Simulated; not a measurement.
# C₄H₁₄N₂Sn: single points with varied inputs, part 2 of 2

Gaussian basis; the settings change from run to run.

## Step 8: wB97X/def2-TZVPD

This run has a point charge of -1.00 e beside it, high accuracy.

in.yaml reads:

```yaml
crystal:
  periodic: [false, false, false]
  atoms:
    - {symbol: C, position_ang: [-0.953371, -1.990125, 0.871309]}
    - {symbol: N, position_ang: [-0.392521, -1.680856, -0.419014]}
    - {symbol: C, position_ang: [0.808321, -2.421667, -0.704289]}
    - {symbol: Sn, position_ang: [-0.681685, 0.152799, -1.197400]}
    - {symbol: N, position_ang: [-0.102019, 1.490694, 0.212848]}
    - {symbol: C, position_ang: [-0.576058, 2.848367, 0.151380]}
    - {symbol: C, position_ang: [1.239553, 1.385933, 0.726098]}
    - {symbol: H, position_ang: [-1.885770, -1.443477, 1.034329]}
    - {symbol: H, position_ang: [-1.184657, -3.062324, 0.940992]}
    - {symbol: H, position_ang: [-0.278893, -1.747048, 1.708836]}
    - {symbol: H, position_ang: [0.601750, -3.501333, -0.712808]}
    - {symbol: H, position_ang: [1.204102, -2.158945, -1.688518]}
    - {symbol: H, position_ang: [1.610442, -2.254622, 0.034971]}
    - {symbol: H, position_ang: [0.252961, 0.179743, -2.636036]}
    - {symbol: H, position_ang: [-2.346126, 0.457216, -1.415525]}
    - {symbol: H, position_ang: [-0.577985, 3.298165, 1.154408]}
    - {symbol: H, position_ang: [-1.604402, 2.883081, -0.219871]}
    - {symbol: H, position_ang: [0.036069, 3.503449, -0.492360]}
    - {symbol: H, position_ang: [1.989940, 1.920740, 0.118292]}
    - {symbol: H, position_ang: [1.546401, 0.338089, 0.790469]}
    - {symbol: H, position_ang: [1.293959, 1.802102, 1.741881]}
basis:
  gaussian: {orbitals: def2-TZVPD, point_charges: [{charge: -1.00, position_ang: [5.041, 0.717, -0.094]}]}
hamiltonian: {xc: {name: wB97X}}
accuracy: high
output: {forces: true}
```

Run with:

```sh
dft run in.yaml --threads 4 --pin off --events-out ev --progress --plain --max-ram 63488MiB --backend cuda --devices 0, --max-vram 37GiB
```

Output, cut to the lines that bear on the results:

```text
Functional definition: wB97X
  name "wB97X"
  cite "Chai & Head-Gordon, J. Chem. Phys. 128, 084106 (2008) doi:10.1063/1.2834918"
  cite "Becke, J. Chem. Phys. 107, 8554 (1997) doi:10.1063/1.475007"
[...]
  # The coefficients of nought are those of the uniform gas.
[...]
      + exact_x_lr(omega)
[...]
      + integral(e_c_pw_opposite_spin*poly(b97_u_opposite, 1, cos1, cos2, cos3, cos4))
7062 factors; integrals over basis functions are off by at most 2.3e-8 eV
969 factors; integrals over basis functions are off by at most 4.1e-9 eV
[...]
mean field -13189.29792744 eV, -484.6977588063 hartree, gradient 8.2e-8 eV, S^2 0.000000; 0 other end points of the search recorded, 0 dependent functions left out
[...]
reference -13189.29792125 eV, -484.6977585786 hartree; 37, 37 occupied and 367, 367 virtual orbitals, 7062 factors
Total energy: -13189.29792125 eV, -484.6977585786 hartree
[...]
Atom 11 at     1.204102    -2.158945    -1.688518 Å, force     0.029341     0.010928     0.059735 eV/Å
Atom 12 at     1.610442    -2.254622     0.034971 Å, force    -0.065352     0.044566    -0.109421 eV/Å
Atom 13 at     0.252961     0.179743    -2.636036 Å, force    -0.110900    -0.010510     0.006894 eV/Å
Atom 14 at    -2.346126     0.457216    -1.415525 Å, force    -0.095548    -0.008354    -0.029772 eV/Å
Atom 15 at    -0.577985     3.298165     1.154408 Å, force     0.018246     0.000794    -0.007696 eV/Å
Atom 16 at    -1.604402     2.883081    -0.219871 Å, force    -0.046081     0.017746    -0.016200 eV/Å
Atom 17 at     0.036069     3.503449    -0.492360 Å, force     0.013048    -0.027117     0.028981 eV/Å
Atom 18 at     1.989940     1.920740     0.118292 Å, force    -0.033657    -0.217328     0.114096 eV/Å
Atom 19 at     1.546401     0.338089     0.790469 Å, force     0.114359     0.093157    -0.035434 eV/Å
Atom 20 at     1.293959     1.802102     1.741881 Å, force    -0.037983    -0.028544    -0.018148 eV/Å
Dipole moment:     0.523279     0.112709    -0.019284 e Å
```

Wall time 18 s (1 × H100 (card shared with other runs) with 4 threads of AMD EPYC 7R13, shared host); peak host memory 2 GiB.

Largest force 0.625 eV/Å, dipole 2.57 D.

## Step 9: PBE0/def2-TZVPP

This run has charge +1, multiplicity 2, atoms shaken by 0.08 Å.

in.yaml reads:

```yaml
crystal:
  periodic: [false, false, false]
  atoms:
    - {symbol: C, position_ang: [-0.974736, -1.963728, 0.775792]}
    - {symbol: N, position_ang: [-0.254408, -1.653976, -0.388629]}
    - {symbol: C, position_ang: [0.793587, -2.418039, -0.773996]}
    - {symbol: Sn, position_ang: [-0.752354, 0.065599, -1.273315]}
    - {symbol: N, position_ang: [-0.126582, 1.505715, 0.190581]}
    - {symbol: C, position_ang: [-0.787489, 2.837372, 0.083415]}
    - {symbol: C, position_ang: [1.199677, 1.295370, 0.878946]}
    - {symbol: H, position_ang: [-2.013625, -1.372430, 1.119782]}
    - {symbol: H, position_ang: [-1.146717, -3.166135, 0.912806]}
    - {symbol: H, position_ang: [-0.278540, -1.691670, 1.727453]}
    - {symbol: H, position_ang: [0.624731, -3.483906, -0.675863]}
    - {symbol: H, position_ang: [1.246404, -2.276408, -1.601818]}
    - {symbol: H, position_ang: [1.583613, -2.249926, 0.097407]}
    - {symbol: H, position_ang: [0.213374, 0.302139, -2.531933]}
    - {symbol: H, position_ang: [-2.426385, 0.472610, -1.390444]}
    - {symbol: H, position_ang: [-0.514433, 3.342817, 1.226918]}
    - {symbol: H, position_ang: [-1.591121, 2.765506, -0.139093]}
    - {symbol: H, position_ang: [-0.062032, 3.613895, -0.357373]}
    - {symbol: H, position_ang: [1.917556, 1.938883, 0.182577]}
    - {symbol: H, position_ang: [1.599816, 0.394827, 0.862635]}
    - {symbol: H, position_ang: [1.297385, 1.737058, 1.817409]}
basis:
  gaussian: {orbitals: def2-TZVPP}
total_charge: 1
magnetization: {spin_polarized: true, initial_magnetization: 1}
hamiltonian: {xc: {name: PBE0}}
```

Same command.

Output:

```text
Functional definition: PBE0
  name "PBE0"
  cite "Adamo & Barone, J. Chem. Phys. 110, 6158 (1999) doi:10.1063/1.478522"
  cite "Perdew, Burke & Ernzerhof, Phys. Rev. Lett. 77, 3865 (1996) doi:10.1103/PhysRevLett.77.3865"
  parent pbe
  parameter a = 0.25
  parameter kappa = 0.804
  parameter beta = 0.06672455060314922
  exchange = (1 - a)*pbe_x(kappa = kappa, mu = beta*pi^2/3) + a*exact_x
  correlation = pbe_c(beta = beta)
2317 factors; their error is unknown
mean field evaluation 1: about -13135.3670 eV, gradient 8.2e1 eV
mean field evaluation 2: about -12996.1193 eV, gradient 1.7e2 eV
mean field evaluation 4: about -13162.5296 eV, gradient 3.3e1 eV
mean field evaluation 8: about -13168.6688 eV, gradient 1.9e0 eV
mean field evaluation 16: about -13168.7517 eV, gradient 4.8e-1 eV
mean field evaluation 32: about -13168.7526 eV, gradient 8.9e-5 eV
mean field -13168.75260233 eV, -483.9427320345 hartree, gradient 1.0e-5 eV, S^2 0.757852; 3 other end points of the search recorded, 0 dependent functions left out
reference -13168.75264711 eV, -483.9427336800 hartree; 37, 36 occupied and 395, 396 virtual orbitals, 2317 factors
Total energy: -13168.75264711 eV, -483.9427336800 hartree
```

It took 7 s on 1 × H100 (card shared with other runs) with 4 threads of AMD EPYC 7R13, shared host.

⟨S²⟩ 0.758.

## Step 10: The runs in one table

```csv
level,charge,multiplicity,geometry,functions,energy (eV),time
r2SCAN50/x2c-TZVPPall,0,1,relaxed,442,-175430.436,8 s
PBEsol/def2-mTZVPP,1,2,relaxed,230,-13134.934,9.6 s
LC-wPBE/def2-mTZVP,0,1,relaxed,192,-13185.456,3.9 s
PBE-QIDH/def2-TZVP,0,3,shaken,320,-13167.406,39 s
PBE0-DH/def2-mTZVPP,0,1,shaken,230,-13172.543,7 s
r2SCAN0/def2-SVP,0,1,relaxed,180,-13177.521,19 s
wB97X/def2-TZVPD,0,1,"relaxed, point charge",404,-13189.298,18 s
PBE0/def2-TZVPP,1,2,shaken,432,-13168.753,7 s
```

## Step 11: Summary of results

What follows sums up all 2 parts.

| quantity | value |
| --- | --- |
| runs | 8 |
| quickest | LC-wPBE/def2-mTZVP, 3.9 s |
| slowest | PBE-QIDH/def2-TZVP, 39 s |
| spread of total energies, same state and geometry | 162252.9 eV |
| dipole, same state and geometry | 0.51 to 0.61 D |

**Reading.** PBE-QIDH/def2-TZVP took 10 times as long as LC-wPBE/def2-mTZVP. The jobs differ in tasks and options as well as level. Total energies at one charge and spin differ by 162253 eV between levels, so only differences within one level mean anything. Some of these runs are scalar-relativistic and others not, which shifts the totals of all-electron atoms past neon by eV; core potentials, where a basis has them, take the core out of the total altogether. At the PBE0-D4/def2-TZVP geometry and in the same state, runs without warnings or point charges leave forces up to 0.36 eV/Å (r2SCAN50/x2c-TZVPPall). At that geometry and state the dipole changes by 20 % between the lowest and highest value.
